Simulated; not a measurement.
# CH2OS2Si: trial inputs and their diagnosis

3 inputs were typed for CH2OS2Si. Each is run as it stands; the log then has to tell whether the result can be used.

The runs use an electronic-structure code, Gaussian basis; the settings change from run to run.

### Step 1. The molecule

The geometry comes from an earlier relaxation with PBE0-D4 in a triple-zeta def2 set; it is a stationary point, not always the lowest conformer.

7 atoms, charge 0, spin multiplicity 1.

Atoms are counted from 1 here; the program's logs count them from 0.

Bond lengths: O1–C2 1.189 Å, C2–Si3 1.926 Å, C2–S5 1.811 Å, Si3–S4 2.148 Å, Si3–H6 1.484 Å, Si3–H7 1.483 Å, S4–S5 2.106 Å. Angles: O1–C2–Si3 136.4°, O1–C2–S5 125.1°, Si3–C2–S5 98.5°, C2–Si3–S4 86.9°, C2–Si3–H6 114.2°, C2–Si3–H7 114.8°, S4–Si3–H6 114.7°, S4–Si3–H7 114.8°, H6–Si3–H7 110.0°, Si3–S4–S5 83.5°, C2–S5–S4 91.2°.

### Step 2. Input 1

in.yaml

```yaml
crystal:
  periodic: [false, false, false]
  atoms:
    - {symbol: O, position_ang: [-3.006465, -3.522671, -1.423959]}
    - {symbol: C, position_ang: [-1.021438, -1.954349, -0.744307]}
    - {symbol: Si, position_ang: [-0.106389, 1.829308, -0.490308]}
    - {symbol: S, position_ang: [4.213699, 0.476762, 1.870296]}
    - {symbol: S, position_ang: [2.214785, -3.616494, 0.742452]}
    - {symbol: H, position_ang: [0.014192, 3.644946, -2.976354]}
    - {symbol: H, position_ang: [-2.115935, 3.406729, 2.304115]}
basis:
  gaussian: {orbitals: "6-31G*"}
hamiltonian: {xc: {name: BLYP}, dispersion: d4}
scf: {lower_state_search: light}
output: {forces: true}
```

The run is started by

```
$ dft run in.yaml --threads 2 --pin off --events-out ev --progress --plain --max-ram 4352MiB
```

The log of the run:

```text
Functional definition: BLYP
  name "BLYP"
  cite "Becke, Phys. Rev. A 38, 3098 (1988) doi:10.1103/PhysRevA.38.3098"
  cite "Lee, Yang & Parr, Phys. Rev. B 37, 785 (1988) doi:10.1103/PhysRevB.37.785"
  parameter beta = 0.0042
  parameter a = 0.04918
  parameter b = 0.132
  parameter c = 0.2533
  parameter d = 0.349
  exchange = b88_x(beta = beta)
  correlation = lyp_c(a = a, b = b, c = c, d = d)
1008 factors; their error is unknown
mean field evaluation 1: about -32527.7122 eV, gradient 1.2e2 eV
mean field evaluation 2: about -31130.5028 eV, gradient 2.3e2 eV
mean field evaluation 4: about -32273.1917 eV, gradient 1.5e2 eV
mean field evaluation 8: about -32626.2536 eV, gradient 4.4e1 eV
mean field evaluation 16: about -32635.1263 eV, gradient 8.2e-1 eV
mean field evaluation 32: about -32635.3546 eV, gradient 2.4e0 eV
mean field evaluation 64: about -32635.3819 eV, gradient 2.4e-6 eV
mean field evaluation 96: about -32635.3497 eV, gradient 2.0e0 eV
mean field evaluation 128: about -32634.3756 eV, gradient 1.8e1 eV
mean field evaluation 160: about -32634.6727 eV, gradient 8.8e0 eV
mean field evaluation 192: about -32635.3615 eV, gradient 2.7e-2 eV
mean field evaluation 224: about -32635.4211 eV, gradient 3.6e-5 eV
mean field evaluation 256: about -32635.3752 eV, gradient 3.0e-1 eV
mean field evaluation 288: about -32608.6579 eV, gradient 7.1e1 eV
mean field evaluation 320: about -32635.4039 eV, gradient 3.3e-1 eV
mean field evaluation 352: about -32633.6729 eV, gradient 1.1e1 eV
mean field evaluation 384: about -32634.2483 eV, gradient 9.5e0 eV
mean field evaluation 416: about -32635.4047 eV, gradient 2.1e-6 eV
mean field -32635.42107134 eV, -1199.3296032890 hartree, gradient 1.4e-6 eV, S^2 0.000000; 20 other end points of the search recorded, 0 dependent functions left out
the calculation of the forces begins
reference -32635.42161734 eV, -1199.3296233539 hartree; 31, 31 occupied and 60, 60 virtual orbitals, 1008 factors
Total energy: -32635.58159845 eV, -1199.3355025512 hartree
Atom 0 at    -3.006465    -3.522671    -1.423959 Å, force     2.289343     1.816121     0.783498 eV/Å
Atom 1 at    -1.021438    -1.954349    -0.744307 Å, force    -1.777134    -1.693723    -0.569539 eV/Å
Atom 2 at    -0.106389     1.829308    -0.490308 Å, force    -0.161974     0.647991    -0.677317 eV/Å
Atom 3 at     4.213699     0.476762     1.870296 Å, force    -0.302187    -0.201333    -0.176564 eV/Å
Atom 4 at     2.214785    -3.616494     0.742452 Å, force    -0.291100     0.471568    -0.115686 eV/Å
Atom 5 at     0.014192     3.644946    -2.976354 Å, force    -0.049909    -0.827130     1.166715 eV/Å
Atom 6 at    -2.115935     3.406729     2.304115 Å, force     0.292962    -0.213495    -0.411107 eV/Å
Dipole moment:    -0.033941     0.846895    -0.102659 e Å
```

Wall time 20 s (2 threads of Intel Xeon Platinum 8375C at 2.90GHz, shared host).

**Diagnosis.** It ended without an error, which proves nothing about the input. The geometry is stretched to more than twice its size. The shortest distance is 2.62 Å (O1–C2), against 1.19 Å in the relaxed molecule. Its coordinates are also moved off the relaxed structure. Its energy is no property of the relaxed molecule. To mend it, use the relaxed coordinates.

### Step 3. Input 2

in.yaml

```yaml
crystal:
  periodic: [false, false, false]
  atoms:
    - {symbol: O, position_ang: [-1.394634, -1.616974, -0.703882]}
    - {symbol: C, position_ang: [-0.481773, -0.998547, -0.259949]}
    - {symbol: Si, position_ang: [-0.048428, 0.861113, -0.009849]}
    - {symbol: S, position_ang: [1.799755, 0.192822, 0.856120]}
    - {symbol: S, position_ang: [1.032523, -1.720372, 0.422739]}
    - {symbol: H, position_ang: [0.098603, 1.625525, -1.272725]}
    - {symbol: H, position_ang: [-0.944846, 1.588332, 0.921945]}
basis:
  gaussian: {orbitals: def2-TZVP, fitting: {mean_field: def2-universal-jkfit}, nuclear_model: gaussian}
hamiltonian: {xc: {name: HF}}
correlation: {method: mp2, frozen_orbitals: {O: 9}}
```

Launched as before.

The log of the run:

```text
Functional definition: HF
  name "HF"
  cite "Fock, Z. Phys. 61, 126 (1930) doi:10.1007/BF01340294"
  parent pbe
  exchange = exact_x
  correlation = 0
Error: "frozen_orbitals" has no count for C
```

Run time: 0.05 s. Hardware: 2 threads of Intel Xeon Platinum 8375C at 2.90GHz, shared host.

What is wrong: The program refused the input. Frozen orbitals are typed for one element alone, and the program wants a count for each. Fix: leave frozen_orbitals out, or give every element a count that its core really has.

### Step 4. Input 3

in.yaml

```yaml
crystal:
  periodic: [false, false, false]
  atoms:
    - {symbol: O, position_ang: [-2.635478, -3.055639, -1.330144]}
    - {symbol: C, position_ang: [-0.910420, -1.886981, -0.491233]}
    - {symbol: Si, position_ang: [-0.091515, 1.627269, -0.018611]}
    - {symbol: S, position_ang: [3.401046, 0.364381, 1.617833]}
    - {symbol: S, position_ang: [1.951186, -3.251034, 0.798862]}
    - {symbol: H, position_ang: [0.186333, 3.071799, -2.405103]}
    - {symbol: H, position_ang: [-1.785502, 3.001514, 1.742224]}
basis:
  gaussian: {orbitals: def2-mTZVP}
hamiltonian: {xc: {name: PBE0-DH}}
output: {forces: true}
```

The command is unchanged.

The log of the run:

```text
Functional definition: PBE0-DH
  name "PBE0-DH"
  cite "Brémond & Adamo, J. Chem. Phys. 135, 024106 (2011) doi:10.1063/1.3604569"
  cite "Perdew, Burke & Ernzerhof, Phys. Rev. Lett. 77, 3865 (1996) doi:10.1103/PhysRevLett.77.3865"
  parameter a = 1/2
  parameter c = 1/8
  exchange = (1 - a)*pbe_x + a*exact_x
  correlation = (1 - c)*pbe_c + c*(mp2_os + mp2_ss)
1022 factors; integrals over basis functions are off by at most 3.3e-4 eV
mean field evaluation 1: about -32535.2066 eV, gradient 1.0e2 eV
mean field evaluation 2: about -32535.2176 eV, gradient 1.0e2 eV
mean field evaluation 4: about -32286.9469 eV, gradient 2.2e2 eV
mean field evaluation 8: about -32607.4549 eV, gradient 3.8e1 eV
mean field evaluation 16: about -32616.4049 eV, gradient 1.7e-1 eV
mean field evaluation 32: about -32616.4040 eV, gradient 2.0e-2 eV
mean field evaluation 64: about -32616.4101 eV, gradient 5.7e-2 eV
mean field evaluation 96: about -32585.8231 eV, gradient 8.6e1 eV
mean field evaluation 128: about -32607.2873 eV, gradient 1.6e1 eV
mean field evaluation 160: about -32615.7462 eV, gradient 6.0e0 eV
mean field evaluation 192: about -32616.4021 eV, gradient 1.6e-1 eV
mean field evaluation 224: about -32616.4013 eV, gradient 9.1e-1 eV
mean field -32616.41210508 eV, -1198.6310366635 hartree, gradient 5.5e-6 eV, S^2 0.000000; 14 other end points of the search recorded, 0 dependent functions left out; unrestricted orbitals would lower it
17 core orbitals not correlated: weight in the atoms' cores, before any rotation towards them, 1.000 or more for the frozen orbitals, at most 0.000 for the correlated occupied ones
reference -32616.41213168 eV, -1198.6310376410 hartree; 14, 14 occupied and 84, 84 virtual orbitals, 1022 factors
second order -25.10813429 eV of doubles, -0.00000000 eV of singles
the calculation of the forces begins
Total energy: -32619.55064847 eV, -1198.7463760056 hartree
Atom 0 at    -2.635478    -3.055639    -1.330144 Å, force     6.311911     4.207580     3.067555 eV/Å
Atom 1 at    -0.910420    -1.886981    -0.491233 Å, force    -5.919572    -4.230686    -2.888066 eV/Å
Atom 2 at    -0.091515     1.627269    -0.018611 Å, force    -0.595231     1.747130    -0.203806 eV/Å
Atom 3 at     3.401046     0.364381     1.617833 Å, force    -0.548551    -0.309345    -0.264028 eV/Å
Atom 4 at     1.951186    -3.251034     0.798862 Å, force    -0.170784     0.503079    -0.072147 eV/Å
Atom 5 at     0.186333     3.071799    -2.405103 Å, force    -0.269971    -0.982564     1.696175 eV/Å
Atom 6 at    -1.785502     3.001514     1.742224 Å, force     1.192198    -0.935194    -1.335683 eV/Å
Dipole moment:     0.535252     0.536502     0.198579 e Å
```

Wall time 30 s (2 threads of Intel Xeon Platinum 8375C at 2.90GHz, shared host); peak memory 0.31 GiB.

Diagnosis: It ended without an error, which proves nothing about the input. The coordinates are in bohr but typed as ångström. The shortest distance is 2.25 Å (O1–C2), against 1.19 Å in the relaxed molecule. Its energy is no property of the relaxed molecule. Cure: take the coordinates from the file in ångström.

### Step 5. How the tries ended

```tsv
input	level	ended	cause	time
1	BLYP/6-31G*	converged	the geometry is stretched to more than twice its size	20 s
2	MP2/def2-TZVP	refused	frozen orbitals are typed for one element alone, and the program wants a count for each	0.05 s
3	PBE0-DH/def2-mTZVP	converged	the coordinates are in bohr but typed as ångström	30 s
```

In words: 2 converged, 1 refused. A refusal costs next to no computing time. The dangerous case is the input that converges on a wrong geometry, charge, spin, basis or grid: often only a look at the input shows it.
